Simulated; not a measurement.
# LiPt: stress in a strained cell

Aim: deform LiPt (equal xx and yy strain of +1 %) and compute stress, forces and field gradients with LAPW, PAW and all-electron datasets made for the crystal.

Computed with an electronic-structure code (DFT PBEsol, scalar-relativistic, unless a step's input says otherwise).

## Step 1: The starting structure

The structure is hexagonal, space group P-6m2 (No. 187). The conventional cell has a = 2.728 Å, b = 2.728 Å, c = 4.226 Å, α = 90.00°, β = 90.00°, γ = 120.00°. Li (site symmetry -6m2) has 6 Pt at 2.64 Å and 6 Li at 2.73 Å as nearest neighbours. Pt (site symmetry -6m2) has 6 Li at 2.64 Å and 6 Pt at 2.73 Å as nearest neighbours.

Coordinates:

```cif
data_structure
_symmetry_space_group_name_H-M 'P-6m2'
_symmetry_Int_Tables_number 187
_cell_length_a 2.7280
_cell_length_b 2.7280
_cell_length_c 4.2260
_cell_angle_alpha 90.000
_cell_angle_beta 90.000
_cell_angle_gamma 120.000
_cell_volume 27.24
loop_
_atom_site_label
_atom_site_type_symbol
_atom_site_symmetry_multiplicity
_atom_site_Wyckoff_symbol
_atom_site_fract_x
_atom_site_fract_y
_atom_site_fract_z
_atom_site_occupancy
Li1 Li 1 b 0.00000 0.00000 0.50000 1
Pt1 Pt 1 e 0.66667 0.33333 0.00000 1
```

The file gives the conventional cell by its symmetry; the runs use the cell typed in the input.

Atoms are numbered in the order of the input: Li1, Pt2.

## Step 2: The deformed structure

Space group P-6m2 before, P-6m2 after.

## Step 3: Full-potential LAPW

input.yaml reads:

```yaml
crystal:
  lattice:
    - [2.7552811802, 0.0, 0.0]
    - [-1.37764059, 2.3861434966, 0.0]
    - [0.0, 0.0, 4.226]
  atoms:
    - { symbol: Li, position: [0.0, 0.0, 0.5] }
    - { symbol: Pt, position: [0.6666666667, 0.3333333333, 0.0] }
kpoints:
  mp_grid: { grid: [17, 17, 10] }
  band_path:
    path:
      - [0.0, 0.0, 0.0]
      - [0.5, 0.0, 0.0]
      - [0.3333333333, 0.3333333333, 0.0]
      - [0.0, 0.0, 0.0]
      - [0.0, 0.0, 0.5]
      - [0.5, 0.0, 0.5]
      - [0.3333333333, 0.3333333333, 0.5]
      - [0.0, 0.0, 0.5]
      - [0.5, 0.0, 0.5]
    npoints: 5
scf:
  occupations: { method: fermi_dirac, width: 0.03 }
hamiltonian:
  xc: pbesol
  pseudopotentials: { kind: all_electron, lapw: { basis_error: 0.0005 } }
output:
  forces: true
  stress: true
  eigenvalues: true
```

Started as:

```console
> dft run input.yaml --threads 1 --pin off --max-ram 3072MiB --backend cpu --events-out ev --progress --plain --runs-dir out
```

The program printed (excerpt; [...] marks lines left out):

```text
LAPW: plane waves up to 8.796 Å⁻¹, error target 5.0e-4 eV per atom; small_component_spin mean_spin; Li in spheres of 1.267 Å, 3 of its electrons in bands, Dirac shells []; Pt in spheres of 1.378 Å, 42 of its electrons in bands, Dirac shells []
[...]
Pseudopotentials: kind: all_electron
Pseudopotential: Li, LAPW, valence charge 3, Koelling and Harmon's equation, gaussian nucleus
Pseudopotential: Pt, LAPW, valence charge 42, Koelling and Harmon's equation, gaussian nucleus
Functional definition: PBEsol
[...]
Crystal: 2 atoms, lattice volume = 27.784 Å³
Basis set: ecut = 294.7857094558805 eV, 311 PW (Γ), exchange–correlation at level 2
Bands: 27, of which v1, the nominal top of the filled ones, is band 23 counted from 1 (22 counted from 0)
Symmetry: 12 space group operations
Space group: P-6m2 (ITA 187), of the structure as read, at distance tolerance 3.0e-5 Å
k-points: 198 of 2890 (time reversal used)
[...]
SCF iter   1: F=—  HF=-501023.191022 eV  |F-HF|=—  |Δ(HF+E_count)|=         —  Δρ=4.90e-2  dr2=1.34e0  ethr=2.98e-3  ⟨swp⟩=2.0  Hψ=34297  notcnv=0
[...]
the basis was enlarged: its passes take 1.1 MiB over the memory plan, 1 of 1 planned eigensolver slots
[...]
SCF iter   7: F=-501022.284035 eV  HF=-501022.284035 eV  |F-HF|=9.72e-9  |Δ(HF+E_count)|=   2.53e-7  Δρ=7.77e-6  dr2=1.80e-8  ethr=2.11e-9  ⟨swp⟩=3.0  Hψ=16295  notcnv=0
[...]
NSCF: frozen V_eff on 41 k-points
SCF converged after 7 iterations
Free energy (F): -501022.284035 eV
[...]
E sigma→0 (E₀):  -501022.282991 eV
Entropy (-TS):   -0.002089 eV (-1.044 meV/atom)
Fermi energy:    16.585188 eV
[...]
--- Forces (eV/Å), atoms counted from 1 ---
  atom   1  Li    -0.00000000     0.00000000     0.00000000
  atom   2  Pt     0.00000000     0.00000000     0.00000000
[...]
--- Stress (GPa, compression-positive) ---
       -5.964892       0.000000       0.000000
        0.000000      -5.964892       0.000000
        0.000000       0.000000      -1.443458
  P = ⅓ Tr σ = -4.4577 GPa (-44.577 kbar)
--- Band table (eV; the first three rows and the last of 198) ---
[...]
```

Wall time 48 s (1 thread of Intel Xeon Platinum 8488C (Sapphire Rapids), shared host); peak memory 0.68 GiB.

This run gives: pressure -4.46 GPa; no gap.

## Step 4: PAW on the default files

input.yaml reads:

```yaml
crystal:
  lattice:
    - [2.7552811802, 0.0, 0.0]
    - [-1.37764059, 2.3861434966, 0.0]
    - [0.0, 0.0, 4.226]
  atoms:
    - { symbol: Li, position: [0.0, 0.0, 0.5] }
    - { symbol: Pt, position: [0.6666666667, 0.3333333333, 0.0] }
kpoints:
  mp_grid: { grid: [17, 17, 10] }
scf:
  occupations: { method: fermi_dirac, width: 0.03 }
hamiltonian:
  xc: pbesol
  pseudopotentials: { kind: paw }
output:
  forces: true
  stress: true
  eigenvalues: true
  efg: { contact_densities: true }
```

Started as:

```console
> dft run input.yaml --threads 1 --pin off --max-ram 3072MiB --backend cpu --events-out ev --progress --plain --runs-dir out
```

The program printed (excerpt; [...] marks lines left out):

```text
Pt: output.efg is read without spin–orbit coupling, which moves field gradients at and beside such atoms by some per cent and up to a factor of two; PAW files take it under magnetization.noncollinear and magnetization.spin_orbit
[...]
Pseudopotentials: kind: paw
Pseudopotential: Li, paw, valence charge 3, recommended cutoff 420 eV (normal)
Pseudopotential: Pt, paw, valence charge 18, recommended cutoff 420 eV (normal)
Functional definition: PBEsol
[...]
Crystal: 2 atoms, lattice volume = 27.784 Å³
Basis set: ecut = 420 eV, 561 PW (Γ), exchange–correlation on 40×40×60 points (8 copies of the dense FFT grid, shifted against one another)
Bands: 15, of which v1, the nominal top of the filled ones, is band 11 counted from 1 (10 counted from 0)
Symmetry: 12 space group operations
Space group: P-6m2 (ITA 187), of the structure as read, at distance tolerance 3.0e-5 Å
[...]
--- Forces (eV/Å), atoms counted from 1 ---
  atom   1  Li    -0.00000000     0.00000000     0.00000000
  atom   2  Pt     0.00000000     0.00000000     0.00000000
[...]
--- Stress (GPa, compression-positive) ---
       -5.925466       0.000000       0.000000
        0.000000      -5.925466       0.000000
        0.000000       0.000000      -1.436408
  P = ⅓ Tr σ = -4.4291 GPa (-44.291 kbar)
--- PAW observables at the nuclei: V_zz in 10²¹ V/m², potentials from the cell's mean, atoms counted from 1 ---
  atom   1  Li V_zz =    -0.235546   η = 0.0000   by run symmetry: allowed
            electrostatic potential = -177.582966 V   contact ρ = 93.271840 e/Å³
  atom   2  Pt V_zz =   +19.068403   η = 0.0000   by run symmetry: allowed
            electrostatic potential = -16117.080428 V   contact ρ = 12069435.775429 e/Å³
--- Band table (eV; the first three rows and the last of 198) ---
  k-point 0: bands = ["-84.6762", "-38.7403", "-38.7403", "-38.6974", "-31.3510", "5.4346", "8.9994", "10.3634", "10.3634", "12.6829", "12.6829", "13.9726", "20.7949", "29.3204", "30.1076"]
[...]
```

It took 5.2 s on 1 thread of Intel Xeon Platinum 8488C (Sapphire Rapids), shared host; peak memory 0.46 GiB.

Read from it: pressure -4.43 GPa; no gap; Vzz Li1 -0.24 (η = 0.00), Pt2 19.07 (η = 0.00) (10²¹ V/m²).

## Step 5: Datasets made for this crystal

Changes to input.yaml since step 4:

```diff
@@ -14,3 +14,3 @@
   xc: pbesol
-  pseudopotentials: { kind: paw }
+  pseudopotentials: { kind: all_electron, datasets: crystal }
 output:
```

Started as:

```console
> dft run input.yaml --threads 1 --pin off --max-ram 3072MiB --backend cpu --events-out ev --progress --plain --runs-dir out
```

The program printed (excerpt; [...] marks lines left out):

```text
[...]
Pt: output.efg is read without spin–orbit coupling, which moves field gradients at and beside such atoms by some per cent and up to a factor of two; PAW files take it under magnetization.noncollinear and magnetization.spin_orbit
[...]
Pseudopotentials: kind: all_electron
Pseudopotential: Li, paw, valence charge 3, recommended cutoff 260 eV (normal), Koelling and Harmon's equation, gaussian nucleus
Pseudopotential: Pt, paw, valence charge 18, recommended cutoff 260 eV (normal), Koelling and Harmon's equation, gaussian nucleus
Functional definition: PBEsol
[...]
Crystal: 2 atoms, lattice volume = 27.784 Å³
Basis set: ecut = 260 eV, 263 PW (Γ), exchange–correlation on 30×30×48 points (8 copies of the dense FFT grid, shifted against one another)
Bands: 15, of which v1, the nominal top of the filled ones, is band 11 counted from 1 (10 counted from 0)
Symmetry: 12 space group operations
[...]
--- Forces (eV/Å), atoms counted from 1 ---
  atom   1  Li    -0.00000000    -0.00000000     0.00000000
  atom   2  Pt     0.00000000     0.00000000     0.00000000
[...]
--- Stress (GPa, compression-positive) ---
       -5.961868       0.000000       0.000000
        0.000000      -5.961868       0.000000
        0.000000       0.000000      -1.445370
  P = ⅓ Tr σ = -4.4564 GPa (-44.564 kbar)
--- PAW observables at the nuclei: V_zz in 10²¹ V/m², potentials from the cell's mean, atoms counted from 1 ---
  atom   1  Li V_zz =    -0.215176   η = 0.0000   by run symmetry: allowed
            electrostatic potential = -177.359068 V   contact ρ = 93.278565 e/Å³
  atom   2  Pt V_zz =   +19.682015   η = 0.0000   by run symmetry: allowed
            electrostatic potential = -16114.226979 V   contact ρ = 12062302.268741 e/Å³
--- Band table (eV; the first three rows and the last of 198) ---
  k-point 0: bands = ["-81.7692", "-35.8295", "-35.8295", "-35.7993", "-28.4694", "8.3311", "11.8958", "13.2654", "13.2654", "15.5796", "15.5796", "16.8695", "23.6907"]
[...]
```

Run time: 25 s. Hardware: 1 thread of Intel Xeon Platinum 8488C (Sapphire Rapids), shared host; peak memory 0.8 GiB.

Result: pressure -4.46 GPa; no gap; Vzz Li1 -0.22 (η = 0.00), Pt2 19.68 (η = 0.00) (10²¹ V/m²).

## Step 6: Stress and forces compared

Stress (GPa, compression positive):

| method | xx | yy | zz | yz | xz | xy |
| --- | --- | --- | --- | --- | --- | --- |
| LAPW | -5.96 | -5.96 | -1.44 | 0.00 | 0.00 | 0.00 |
| PAW | -5.93 | -5.93 | -1.44 | 0.00 | 0.00 | 0.00 |
| crystal datasets | -5.96 | -5.96 | -1.45 | 0.00 | 0.00 | 0.00 |

| method | pressure (GPa) | Vzz Li1 (10²¹ V/m²) | Vzz Pt2 (10²¹ V/m²) | SCF cycles, all passes |
| --- | --- | --- | --- | --- |
| LAPW | -4.46 | – | – | 7 |
| PAW | -4.43 | -0.24 | 19.07 | 6 |
| crystal datasets | -4.46 | -0.22 | 19.68 | 13 |

## Step 7: Outcome

| quantity | value |
| --- | --- |
| pressure | LAPW -4.46, PAW -4.43, crystal datasets -4.46 GPa |
| largest shear or deviatoric stress (LAPW) | 3.01 GPa |

The largest part of the stress beyond the pressure is 3.01 GPa in size, in the zz component; the atoms are carried along and not relaxed. No run of the undeformed cell stands beside it, so the pressure holds what the given cell had before the change. PAW: stress within 0.04 GPa of LAPW. Crystal datasets: stress within 0.01 GPa of LAPW. Spin-orbit coupling is left out, though the cell holds Pt; in elements this heavy it can shift bands and gaps by tenths of an eV.
